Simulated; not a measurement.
# SnSe2: a two-dimensional strain map

This session takes SnSe2 and sets out to strain the cell in the xy plane and along z independently.

The COD entry's cell or inner coordinates are ideal or old and differ from later refinements, so a difference from it is no clean test against experiment.

Method: DFT PBEsol, scalar-relativistic, plane waves, PAW.

## (1) The structure to begin with

Symmetry: P-3m1, No. 164, trigonal system. Conventional cell: a = 3.811 Å, b = 3.811 Å, c = 6.137 Å, α = 90.00°, β = 90.00°, γ = 120.00°. Around Sn (site symmetry -3m) lie 6 Se at 2.68 Å. Se (site symmetry 3m) has 3 Sn at 2.68 Å as nearest neighbours.

Coordinates:

```
Sn Se
1.0
     3.81100    0.00000    0.00000
    -1.90550    3.30042    0.00000
     0.00000    0.00000    6.13700
Sn Se
1 2
Cartesian
  0.0000 0.0000 0.0000
  0.0000 2.2003 1.5342
  1.9055 1.1001 4.6027
```

No relaxation comes first: the listed cell is the starting point.

## (2) The reference cell

The reference gives a free energy of -16799.1920 eV, pressure 2.24 GPa, largest force 0.537 eV/Å and gap on the mesh 0.63 eV. It was computed beforehand with the settings of the runs below.

## (3) The scan: a two-dimensional strain map

The cell is strained by p along both x and y and by q along z, with fractional coordinates fixed.

## (4) p = -0.030, q = -0.030

Contents of input.yaml:

```yaml
crystal:
  lattice:
    - [3.6966688181, 0.0, 0.0]
    - [-1.8483344091, 3.2014091059, 0.0]
    - [0.0, 0.0, 5.95289]
  atoms:
    - { symbol: Sn, position: [0.0, 0.0, 0.0] }
    - { symbol: Se, position: [0.3333333333, 0.6666666667, 0.25] }
    - { symbol: Se, position: [0.6666666667, 0.3333333333, 0.75] }
basis:
  ecutwfc: 420
kpoints:
  mp_grid: { grid: [12, 12, 6] }
hamiltonian:
  xc: pbesol
scf:
  occupations: { method: gaussian, width: 0.05 }
output:
  forces: true
  stress: true
  eigenvalues: true
```

Started as:

```console
> dft run input.yaml --threads 1 --pin off --max-ram 2560MiB --backend cpu --events-out ev --progress --plain --runs-dir out
```

Log (excerpt; [...] marks lines left out):

```text
Warning: RAYON_NUM_THREADS=1 ignored (pool sized by the plan → 1); use --threads N
[...]
Pseudopotentials: kind: paw
Pseudopotential: Sn, paw, valence charge 14, recommended cutoff 420 eV (normal), Sn.paw
Pseudopotential: Se, paw, valence charge 16, recommended cutoff 420 eV (normal), Se.paw
Functional definition: PBEsol
[...]
Crystal: 3 atoms, lattice volume = 70.450 Å³
Basis set: ecut = 420 eV, 1387 PW (Γ), exchange–correlation on 50×50×80 points (8 copies of the dense FFT grid, shifted against one another)
Bands: 28, of which v1, the nominal top of the filled ones, is band 23 counted from 1 (22 counted from 0)
Symmetry: 12 space group operations
Space group: P-3m1 (ITA 164), of the structure as read, at distance tolerance 4.1e-5 Å
k-points: 100 of 864
[...]
SCF iter   1: F=—  HF=-16798.936911 eV  |F-HF|=—  |Δ(HF+E_count)|=         —  Δρ=2.36e-3  dr2=3.58e-3  ethr=1.77e-3  ⟨swp⟩=6.4  Hψ=12473  notcnv=0
[...]
SCF iter   6: F=-16798.933246 eV  HF=-16798.933246 eV  |F-HF|=1.04e-7  |Δ(HF+E_count)|=   2.36e-7  Δρ=1.08e-5  dr2=9.52e-8  ethr=2.17e-10  ⟨swp⟩=3.4  Hψ=11079  notcnv=0
[...]
SCF converged after 6 iterations
Free energy (F): -16798.933246 eV
[...]
E sigma→0 (E₀):  -16798.933246 eV
Fermi energy:    9.794899 eV
[...]
--- Forces (eV/Å), atoms counted from 1 ---
  atom   1  Sn     0.00000000    -0.00000000     0.00000000
  atom   2  Se     0.00000000    -0.00000000     1.55992906
  atom   3  Se    -0.00000000     0.00000000    -1.55992906
[...]
--- Stress (GPa, compression-positive) ---
       10.269644      -0.000000       0.000000
        0.000000      10.269644      -0.000000
        0.000000      -0.000000      11.690005
  P = ⅓ Tr σ = 10.7431 GPa (107.431 kbar)
--- Band table (eV; the first three rows and the last of 100) ---
  k-point 0: bands = ["-37.5578", "-37.5578", "-37.5577", "-37.5577", "-37.5243", "-37.5243", "-37.5233", "-37.5233", "-37.5099", "-37.5096", "-11.9444", "-11.9444", "-11.8835", "-11.8619", "-11.8619", "-5.3533", "-3.2130", "2.9575", "8.6079", "8.6079", "8.9628", "8.9628", "9.4093", [...]
[...]
```

Run time: 11 s. Hardware: 1 thread of Intel Xeon Platinum 8259CL at 2.50GHz (Skylake/Cascade Lake), shared host; peak memory 0.49 GiB.

## (5) Point p = -0.030, q = 0.000

Changes to input.yaml since step 4:

```diff
@@ -4,3 +4,3 @@
     - [-1.8483344091, 3.2014091059, 0.0]
-    - [0.0, 0.0, 5.95289]
+    - [0.0, 0.0, 6.137]
   atoms:
```

Started as:

```console
> dft run input.yaml --threads 1 --pin off --max-ram 2560MiB --backend cpu --events-out ev --progress --plain --runs-dir out
```

Log (excerpt; [...] marks lines left out):

```text
[...]
SCF converged after 6 iterations
Free energy (F): -16799.062721 eV
[...]
E sigma→0 (E₀):  -16799.062721 eV
Fermi energy:    9.262101 eV
[...]
--- Forces (eV/Å), atoms counted from 1 ---
  atom   1  Sn     0.00000000     0.00000000     0.00000000
  atom   2  Se     0.00000000    -0.00000000     1.01817060
  atom   3  Se    -0.00000000     0.00000000    -1.01817060
[...]
--- Stress (GPa, compression-positive) ---
        7.731130       0.000000       0.000000
        0.000000       7.731130      -0.000000
        0.000000      -0.000000       7.399738
  P = ⅓ Tr σ = 7.6207 GPa (76.207 kbar)
--- Band table (eV; the first three rows and the last of 100) ---
  k-point 0: bands = ["-38.0085", "-38.0085", "-38.0085", "-38.0085", "-37.9852", "-37.9852", "-37.9845", "-37.9845", "-37.9749", "-37.9745", "-12.3634", "-12.3634", "-12.3066", "-12.2877", "-12.2877", "-5.6011", "-3.6626", "2.4685", "8.2938", "8.2938", "8.6379", "8.6379", "8.6873", [...]
[...]
```

Run time: 11 s. Hardware: 1 thread of Intel Xeon Platinum 8259CL at 2.50GHz (Skylake/Cascade Lake), shared host; peak memory 0.5 GiB.

## (6) p = -0.030, q = 0.030

Changes to input.yaml since step 5:

```diff
@@ -4,3 +4,3 @@
     - [-1.8483344091, 3.2014091059, 0.0]
-    - [0.0, 0.0, 6.137]
+    - [0.0, 0.0, 6.32111]
   atoms:
```

Started as:

```console
> dft run input.yaml --threads 1 --pin off --max-ram 2560MiB --backend cpu --events-out ev --progress --plain --runs-dir out
```

Log (excerpt; [...] marks lines left out):

```text
[...]
SCF converged after 6 iterations
Free energy (F): -16799.135917 eV
[...]
E sigma→0 (E₀):  -16799.135917 eV
Fermi energy:    8.812969 eV
[...]
--- Forces (eV/Å), atoms counted from 1 ---
  atom   1  Sn     0.00000000    -0.00000000     0.00000000
  atom   2  Se     0.00000000     0.00000000     0.49769138
  atom   3  Se    -0.00000000     0.00000000    -0.49769138
[...]
--- Stress (GPa, compression-positive) ---
        5.690492       0.000000       0.000000
        0.000000       5.690492      -0.000000
        0.000000       0.000000       3.415377
  P = ⅓ Tr σ = 4.9321 GPa (49.321 kbar)
--- Band table (eV; the first three rows and the last of 100) ---
  k-point 0: bands = ["-38.4322", "-38.4322", "-38.4321", "-38.4321", "-38.4192", "-38.4192", "-38.4186", "-38.4186", "-38.4128", "-38.4125", "-12.7614", "-12.7614", "-12.7071", "-12.6903", "-12.6903", "-5.8315", "-4.0762", "2.0006", "8.0018", "8.0018", "8.0067", "8.3321", "8.3321", [...]
[...]
```

It took 13 s on 1 thread of Intel Xeon Platinum 8259CL at 2.50GHz (Skylake/Cascade Lake), shared host; peak memory 0.5 GiB.

## (7) Point p = 0.000, q = -0.030

Changes to input.yaml since step 6:

```diff
@@ -2,5 +2,5 @@
   lattice:
-    - [3.6966688181, 0.0, 0.0]
-    - [-1.8483344091, 3.2014091059, 0.0]
-    - [0.0, 0.0, 6.32111]
+    - [3.8109987816, 0.0, 0.0]
+    - [-1.9054993908, 3.3004217586, 0.0]
+    - [0.0, 0.0, 5.95289]
   atoms:
@@ -21 +21,5 @@
   eigenvalues: true
+  write_density: true
+  write_potential: true
+  elf: true
+  volumetric_format: npy
```

Started as:

```console
> dft run input.yaml --threads 1 --pin off --max-ram 2560MiB --backend cpu --events-out ev --progress --plain --runs-dir out
```

Log:

```text
Warning: RAYON_NUM_THREADS=1 ignored (pool sized by the plan → 1); use --threads N
Engine: dft, x86_64-unknown-linux-gnu
[... 4 set-up lines as earlier in the session ...]
  exchange = pbesol_x
  correlation = pbesol_c
Crystal: 3 atoms, lattice volume = 74.875 Å³
Basis set: ecut = 420 eV, 1459 PW (Γ), exchange–correlation on 54×54×80 points (8 copies of the dense FFT grid, shifted against one another)
Bands: 28, of which v1, the nominal top of the filled ones, is band 23 counted from 1 (22 counted from 0)
[... 1 set-up line as earlier in the session ...]
Space group: P-3m1 (ITA 164), of the structure as read, at distance tolerance 4.2e-5 Å
k-points: 100 of 864
Non-local potential: Sn, projectors of the file, l = 0: 2, l = 1: 2, l = 2: 2, l = 3: 2
Non-local potential: Se, projectors of the file, l = 0: 2, l = 1: 2, l = 2: 3, l = 3: 1
PAW form: soft (Blöchl's): semilocal exchange-correlation on the pseudo side does not see the compensation charge
PAW frozen core: Sn, regenerated for the run's functional, and the local potential with it (the file was generated under x = pbe(κ = 0.804, μ = 0.2195149727645171), c = pbe(β = 0.06672455060314922))
PAW frozen core: Se, regenerated for the run's functional, and the local potential with it (the file was generated under x = pbe(κ = 0.804, μ = 0.2195149727645171), c = pbe(β = 0.06672455060314922))
PAW one-centre angular grid: Sn, 590 points (default); XC on 64 Gauss nodes
PAW one-centre angular grid: Se, 590 points (default); XC on 64 Gauss nodes
Initial density: superposition of atomic densities (neutral atoms: chi_scale 0, normalization atom), corrected by the library's trained network
Initial wavefunctions: pseudopotential atomic-orbital guess
Functional: x = pbesol(κ = 0.804, μ = 0.12345679012345678), c = pbesol(β = 0.046)
SCF iter   1: F=—  HF=-16799.122455 eV  |F-HF|=—  |Δ(HF+E_count)|=         —  Δρ=2.29e-3  dr2=3.55e-3  ethr=1.77e-3  ⟨swp⟩=6.5  Hψ=12479  notcnv=0
preconditioner: auto → Resta (q_TF=auto, 2.516 Å⁻¹)  ε∞=2.8  [insulator: Δε(μ)=0.519 eV  Ē_g=16.266 eV  σ=0.050 eV  W_gap=1.00  n_scr=22 (ndim 8)  ℏωp=21.9 eV  f_vac=0.064  D(μ)=0.00/eV (n_scr^D=0)  ε∞_Penn≈2.8]
SCF iter   2: F=—  HF=-16799.119393 eV  |F-HF|=—  |Δ(HF+E_count)|=   3.06e-3  Δρ=1.14e-3  dr2=8.24e-4  ethr=7.71e-6  ⟨swp⟩=3.0  Hψ=6002  notcnv=0  defer=19
SCF iter   3: F=—  HF=-16799.119344 eV  |F-HF|=—  |Δ(HF+E_count)|=   4.86e-5  Δρ=3.32e-4  dr2=6.79e-5  ethr=1.79e-6  ⟨swp⟩=2.0  Hψ=4000  notcnv=0  defer=19
SCF iter   4: F=—  HF=-16799.119347 eV  |F-HF|=—  |Δ(HF+E_count)|=   2.83e-6  Δρ=1.25e-4  dr2=1.16e-5  ethr=1.48e-7  ⟨swp⟩=2.0  Hψ=3972  notcnv=0  defer=19
SCF iter   5: F=—  HF=-16799.119355 eV  |F-HF|=—  |Δ(HF+E_count)|=   8.16e-6  Δρ=2.51e-5  dr2=7.57e-7  ethr=2.53e-8  ⟨swp⟩=2.0  Hψ=3338  notcnv=0  defer=19
SCF iter   6: F=-16799.119356 eV  HF=-16799.119356 eV  |F-HF|=1.36e-7  |Δ(HF+E_count)|=   5.61e-7  Δρ=9.41e-6  dr2=9.39e-8  ethr=2.17e-10  ⟨swp⟩=13.0  Hψ=23032  notcnv=0
SCF 1 converged in 6 iterations: F = -16799.119356 eV  dr2 = 9.39e-8
  Residual-converged pass: ⟨swp⟩=1.0  Hψ=3201  notcnv=0  max |occ|·‖R‖ = 7.0e-9 eV (tolerance 1.0e-8 eV)  dr2=9.39e-8  dr2_onsite=6.20e-9  max |Δocc| = 1.0e-23
SCF converged after 6 iterations
Free energy (F): -16799.119356 eV
Harris-Foulkes:  -16799.119356 eV  (|F-HF|=1.36e-7)
Internal energy: -16799.119356 eV  (E = F + TS)
E sigma→0 (E₀):  -16799.119356 eV
Fermi energy:    8.911080 eV
--- Per-component energies (eV) ---
  E_band       = -845.470730
  E_kinetic    = 428.029552
  E_local      = -5990.556980  (includes V_loc(G=0)·N_el)
  E_nonlocal   = -1214.574816
  E_hartree    = 3075.708675
  E_xc         = -585.869011
  E_vxc        = -293.477680  (∫ρ·V_xc dr)
  E_paw        = -7805.505524  (= ΣΔE_a)
  E_vpaw       = 73.687578  (= ΣTr[D̂ρ^β])
  E_aug_tail   = -0.001195  (compensation charges beyond the density's cutoff)
  E_ewald      = -4708.651797
  E_core_change = 2.301741  (= ΣΔE_core)
  E_smearing   = -0.000000  (= −TS)
  E_closure    = 0.000000  (closes the sum)
  Σ components = -16799.119356   (vs F -16799.119356, Δ=0.00e0)
--- Forces (eV/Å), atoms counted from 1 ---
  atom   1  Sn     0.00000000     0.00000000     0.00000000
  atom   2  Se     0.00000000    -0.00000000     0.99755046
  atom   3  Se     0.00000000     0.00000000    -0.99755046
  max |Σ_I F_I| component: 1.05e-30 eV/Å
--- Stress (GPa, compression-positive) ---
        3.568646       0.000000       0.000000
       -0.000000       3.568646      -0.000000
        0.000000      -0.000000       6.717338
  P = ⅓ Tr σ = 4.6182 GPa (46.182 kbar)
--- Band table (eV; the first three rows and the last of 100) ---
  k-point 0: bands = ["-38.4385", "-38.4385", "-38.4384", "-38.4384", "-38.3951", "-38.3951", "-38.3943", "-38.3943", "-38.3782", "-38.3779", "-12.7850", "-12.7850", "-12.7418", "-12.7242", "-12.7242", "-5.7762", "-3.8113", "2.3295", "7.6086", "7.6086", "7.9183", "7.9183", "8.6521", "9.4356", "11.1497", "13.0093", "13.0093", "16.7118"]
  k-point 1: bands = ["-38.4385", "-38.4385", "-38.4384", "-38.4384", "-38.3950", "-38.3950", "-38.3943", "-38.3943", "-38.3781", "-38.3779", "-12.7850", "-12.7850", "-12.7418", "-12.7242", "-12.7242", "-5.7324", "-3.9108", "2.5565", "7.5740", "7.5740", "7.8711", "7.9732", "7.9732", "10.0336", "11.1660", "12.9198", "12.9198", "16.9232"]
  k-point 2: bands = ["-38.4385", "-38.4385", "-38.4384", "-38.4384", "-38.3949", "-38.3949", "-38.3944", "-38.3944", "-38.3781", "-38.3780", "-12.7850", "-12.7850", "-12.7417", "-12.7242", "-12.7242", "-5.6315", "-4.1164", "3.0884", "6.8563", "7.5243", "7.5243", "8.0644", "8.0644", "10.6167", "11.1826", "12.7497", "12.7497", "16.7744"]
  k-point 99: bands = ["-38.4381", "-38.4381", "-38.4381", "-38.4381", "-38.3949", "-38.3948", "-38.3948", "-38.3946", "-38.3777", "-38.3777", "-12.8113", "-12.8113", "-12.7199", "-12.7199", "-12.7057", "-3.5141", "-3.5141", "0.8080", "4.0179", "4.0179", "4.5614", "8.1841", "8.1841", "11.1938", "13.2552", "13.2552", "14.7413", "16.4720"]
```

Wall time 18 s (1 thread of Intel Xeon Platinum 8259CL at 2.50GHz (Skylake/Cascade Lake), shared host); peak memory 0.5 GiB.

Density in a lattice plane of the grid's cell (edges 3.81 and 5.95 Å, at 0.000 of the third edge), which holds Sn.

Ten even steps from '0' (0.01 e/Å³) to '9' (16.78 e/Å³):
```
6420000000000024
2100000000000001
0000000000000000
0000000000000000
0000000000000000
0000000000000000
0000000000000000
0000000000000000
0000000000000000
0000000000000000
0000000000000000
0000000000000000
0000000000000000
0000000000000000
0000000000000000
0000000000000000
0000000000000000
2100000000000001
6420000000000024
9731000000000137
```
Columns run along the first of these edges and rows up along the second, over one cell in 16 and 20 even steps from the bottom left corner. Atoms in the plane (fractional): Sn at (0.00, 0.00).

ELF in the same plane.

Ten even steps from ' ' (0.00) to '@' (0.71):
```
    ..----------::----------..  
..::------==++++++++++==------::
------==++**##%%%%%%##**++==----
------==**%%%%@@@@@@%%%%**==----
::::::==**%%@@@@@@@@@@%%**==::::
......--++##@@@@@@@@@@##++--....
      ::==**%%@@@@@@%%**==::    
      ..::==++######++==::..    
          ..::::::::::..        
                                
          ..::::::::::..        
      ..::==++######++==::..    
      ::==**%%@@@@@@%%**==::    
......--++##@@@@@@@@@@##++--....
::::::==**%%@@@@@@@@@@%%**==::::
------==**%%%%@@@@@@%%%%**==----
------==++**##%%%%%%##**++==----
..::------==++++++++++==------::
    ..----------::----------..  
      ::----::::..::::----::    
```
Columns run along the first of these edges and rows up along the second, over one cell in 16 and 20 even steps from the bottom left corner. Atoms in the plane (fractional): Sn at (0.00, 0.00).

Both are smooth fields of the valence electrons: close to the nuclei they are not physical.

Outside the cores ELF peaks at 0.88 beside Se, off the lines to its neighbours, 0.9 Å from Se; 0.80 on the Se–Sn line, 0.9 Å from Se.

## (8) Point p = 0.000, q = 0.030

Changes to input.yaml since step 7:

```diff
@@ -4,3 +4,3 @@
     - [-1.9054993908, 3.3004217586, 0.0]
-    - [0.0, 0.0, 5.95289]
+    - [0.0, 0.0, 6.32111]
   atoms:
@@ -21,5 +21 @@
   eigenvalues: true
-  write_density: true
-  write_potential: true
-  elf: true
-  volumetric_format: npy
```

Started as:

```console
> dft run input.yaml --threads 1 --pin off --max-ram 2560MiB --backend cpu --events-out ev --progress --plain --runs-dir out
```

Log (excerpt; [...] marks lines left out):

```text
Warning: RAYON_NUM_THREADS=1 ignored (pool sized by the plan → 1); use --threads N
[...]
[... 4 set-up lines as earlier in the session ...]
[...]
Crystal: 3 atoms, lattice volume = 79.506 Å³
Basis set: ecut = 420 eV, 1533 PW (Γ), exchange–correlation on 54×54×90 points (8 copies of the dense FFT grid, shifted against one another)
Bands: 28, of which v1, the nominal top of the filled ones, is band 23 counted from 1 (22 counted from 0)
[... 1 set-up line as earlier in the session ...]
Space group: P-3m1 (ITA 164), of the structure as read, at distance tolerance 4.3e-5 Å
k-points: 100 of 864
[...]
SCF iter   1: F=—  HF=-16799.220802 eV  |F-HF|=—  |Δ(HF+E_count)|=         —  Δρ=2.22e-3  dr2=3.83e-3  ethr=1.77e-3  ⟨swp⟩=6.4  Hψ=12367  notcnv=0
[...]
SCF iter   6: F=-16799.217777 eV  HF=-16799.217776 eV  |F-HF|=1.40e-7  |Δ(HF+E_count)|=   5.36e-7  Δρ=9.49e-6  dr2=9.95e-8  ethr=2.17e-10  ⟨swp⟩=3.5  Hψ=10842  notcnv=0
[...]
SCF converged after 6 iterations
Free energy (F): -16799.217777 eV
[...]
E sigma→0 (E₀):  -16799.217777 eV
Fermi energy:    7.866466 eV
[...]
--- Forces (eV/Å), atoms counted from 1 ---
  atom   1  Sn    -0.00000000    -0.00000000     0.00000000
  atom   2  Se     0.00000000     0.00000000     0.09162299
  atom   3  Se     0.00000000    -0.00000000    -0.09162299
[...]
--- Stress (GPa, compression-positive) ---
        0.199602       0.000000       0.000000
        0.000000       0.199602      -0.000000
       -0.000000      -0.000000       0.234619
  P = ⅓ Tr σ = 0.2113 GPa (2.113 kbar)
--- Band table (eV; the first three rows and the last of 100) ---
  k-point 0: bands = ["-39.2692", "-39.2692", "-39.2692", "-39.2692", "-39.2455", "-39.2455", "-39.2450", "-39.2450", "-39.2359", "-39.2357", "-13.5713", "-13.5713", "-13.5317", "-13.5195", "-13.5195", "-6.2446", "-4.6410", "1.4050", "7.0273", "7.0273", "7.3225", "7.3225", "7.3406", [...]
[...]
```

It took 15 s on 1 thread of Intel Xeon Platinum 8259CL at 2.50GHz (Skylake/Cascade Lake), shared host; peak memory 0.52 GiB.

## (9) Point p = 0.030, q = -0.030

Changes to input.yaml since step 8:

```diff
@@ -2,5 +2,5 @@
   lattice:
-    - [3.8109987816, 0.0, 0.0]
-    - [-1.9054993908, 3.3004217586, 0.0]
-    - [0.0, 0.0, 6.32111]
+    - [3.925328745, 0.0, 0.0]
+    - [-1.9626643725, 3.3994344114, 0.0]
+    - [0.0, 0.0, 5.95289]
   atoms:
```

Started as:

```console
> dft run input.yaml --threads 1 --pin off --max-ram 2560MiB --backend cpu --events-out ev --progress --plain --runs-dir out
```

Log (excerpt; [...] marks lines left out):

```text
Warning: RAYON_NUM_THREADS=1 ignored (pool sized by the plan → 1); use --threads N
[...]
[... 4 set-up lines as earlier in the session ...]
[...]
Crystal: 3 atoms, lattice volume = 79.435 Å³
Basis set: ecut = 420 eV, 1543 PW (Γ), exchange–correlation on 54×54×80 points (8 copies of the dense FFT grid, shifted against one another)
Bands: 28, of which v1, the nominal top of the filled ones, is band 23 counted from 1 (22 counted from 0)
[... 2 set-up lines as earlier in the session ...]
k-points: 100 of 864
[...]
SCF iter   1: F=—  HF=-16799.149062 eV  |F-HF|=—  |Δ(HF+E_count)|=         —  Δρ=2.15e-3  dr2=3.57e-3  ethr=1.77e-3  ⟨swp⟩=6.5  Hψ=12471  notcnv=0
[...]
SCF iter   7: F=-16799.146320 eV  HF=-16799.146320 eV  |F-HF|=9.65e-9  |Δ(HF+E_count)|=   1.80e-7  Δρ=2.38e-6  dr2=5.89e-9  ethr=2.17e-10  ⟨swp⟩=8.1  Hψ=11765  notcnv=0
[...]
SCF converged after 7 iterations
Free energy (F): -16799.146320 eV
[...]
E sigma→0 (E₀):  -16799.146320 eV
Entropy (-TS):   -0.000000 eV (-0.000 meV/atom)
Fermi energy:    8.054804 eV
[...]
--- Forces (eV/Å), atoms counted from 1 ---
  atom   1  Sn    -0.00000000     0.00000000     0.00000000
  atom   2  Se     0.00000000     0.00000000     0.55491308
  atom   3  Se    -0.00000000    -0.00000000    -0.55491308
[...]
--- Stress (GPa, compression-positive) ---
       -1.396534      -0.000000       0.000000
        0.000000      -1.396534       0.000000
        0.000000       0.000000       3.009456
  P = ⅓ Tr σ = 0.0721 GPa (0.721 kbar)
--- Band table (eV; the first three rows and the last of 100) ---
[...]
```

It took 16 s on 1 thread of Intel Xeon Platinum 8259CL at 2.50GHz (Skylake/Cascade Lake), shared host; peak memory 0.52 GiB.

## (10) p = 0.030, q = 0.000

Changes to input.yaml since step 9:

```diff
@@ -4,3 +4,3 @@
     - [-1.9626643725, 3.3994344114, 0.0]
-    - [0.0, 0.0, 5.95289]
+    - [0.0, 0.0, 6.137]
   atoms:
```

Started as:

```console
> dft run input.yaml --threads 1 --pin off --max-ram 2560MiB --backend cpu --events-out ev --progress --plain --runs-dir out
```

Log (excerpt; [...] marks lines left out):

```text
Warning: RAYON_NUM_THREADS=1 ignored (pool sized by the plan → 1); use --threads N
[...]
[... 4 set-up lines as earlier in the session ...]
[...]
Crystal: 3 atoms, lattice volume = 81.891 Å³
Basis set: ecut = 420 eV, 1641 PW (Γ), exchange–correlation on 54×54×90 points (8 copies of the dense FFT grid, shifted against one another)
Bands: 28, of which v1, the nominal top of the filled ones, is band 23 counted from 1 (22 counted from 0)
[... 2 set-up lines as earlier in the session ...]
k-points: 100 of 864
[...]
SCF iter   1: F=—  HF=-16799.175109 eV  |F-HF|=—  |Δ(HF+E_count)|=         —  Δρ=2.12e-3  dr2=3.90e-3  ethr=1.77e-3  ⟨swp⟩=6.5  Hψ=12417  notcnv=0
[...]
SCF iter   7: F=-16799.172361 eV  HF=-16799.172361 eV  |F-HF|=9.40e-9  |Δ(HF+E_count)|=   1.87e-7  Δρ=2.58e-6  dr2=7.82e-9  ethr=2.17e-10  ⟨swp⟩=5.6  Hψ=10863  notcnv=0
[...]
SCF converged after 7 iterations
Free energy (F): -16799.172361 eV
[...]
E sigma→0 (E₀):  -16799.172361 eV
Fermi energy:    7.550215 eV
[...]
--- Forces (eV/Å), atoms counted from 1 ---
  atom   1  Sn    -0.00000000    -0.00000000     0.00000000
  atom   2  Se     0.00000000     0.00000000     0.16155373
  atom   3  Se    -0.00000000    -0.00000000    -0.16155373
[...]
--- Stress (GPa, compression-positive) ---
       -2.766247      -0.000000       0.000000
        0.000000      -2.766247       0.000000
        0.000000       0.000000       0.410194
  P = ⅓ Tr σ = -1.7074 GPa (-17.074 kbar)
--- Band table (eV; the first three rows and the last of 100) ---
[...]
```

Run time: 19 s. Hardware: 1 thread of Intel Xeon Platinum 8259CL at 2.50GHz (Skylake/Cascade Lake), shared host; peak memory 0.53 GiB.

(Continued in part 2 of 2.)
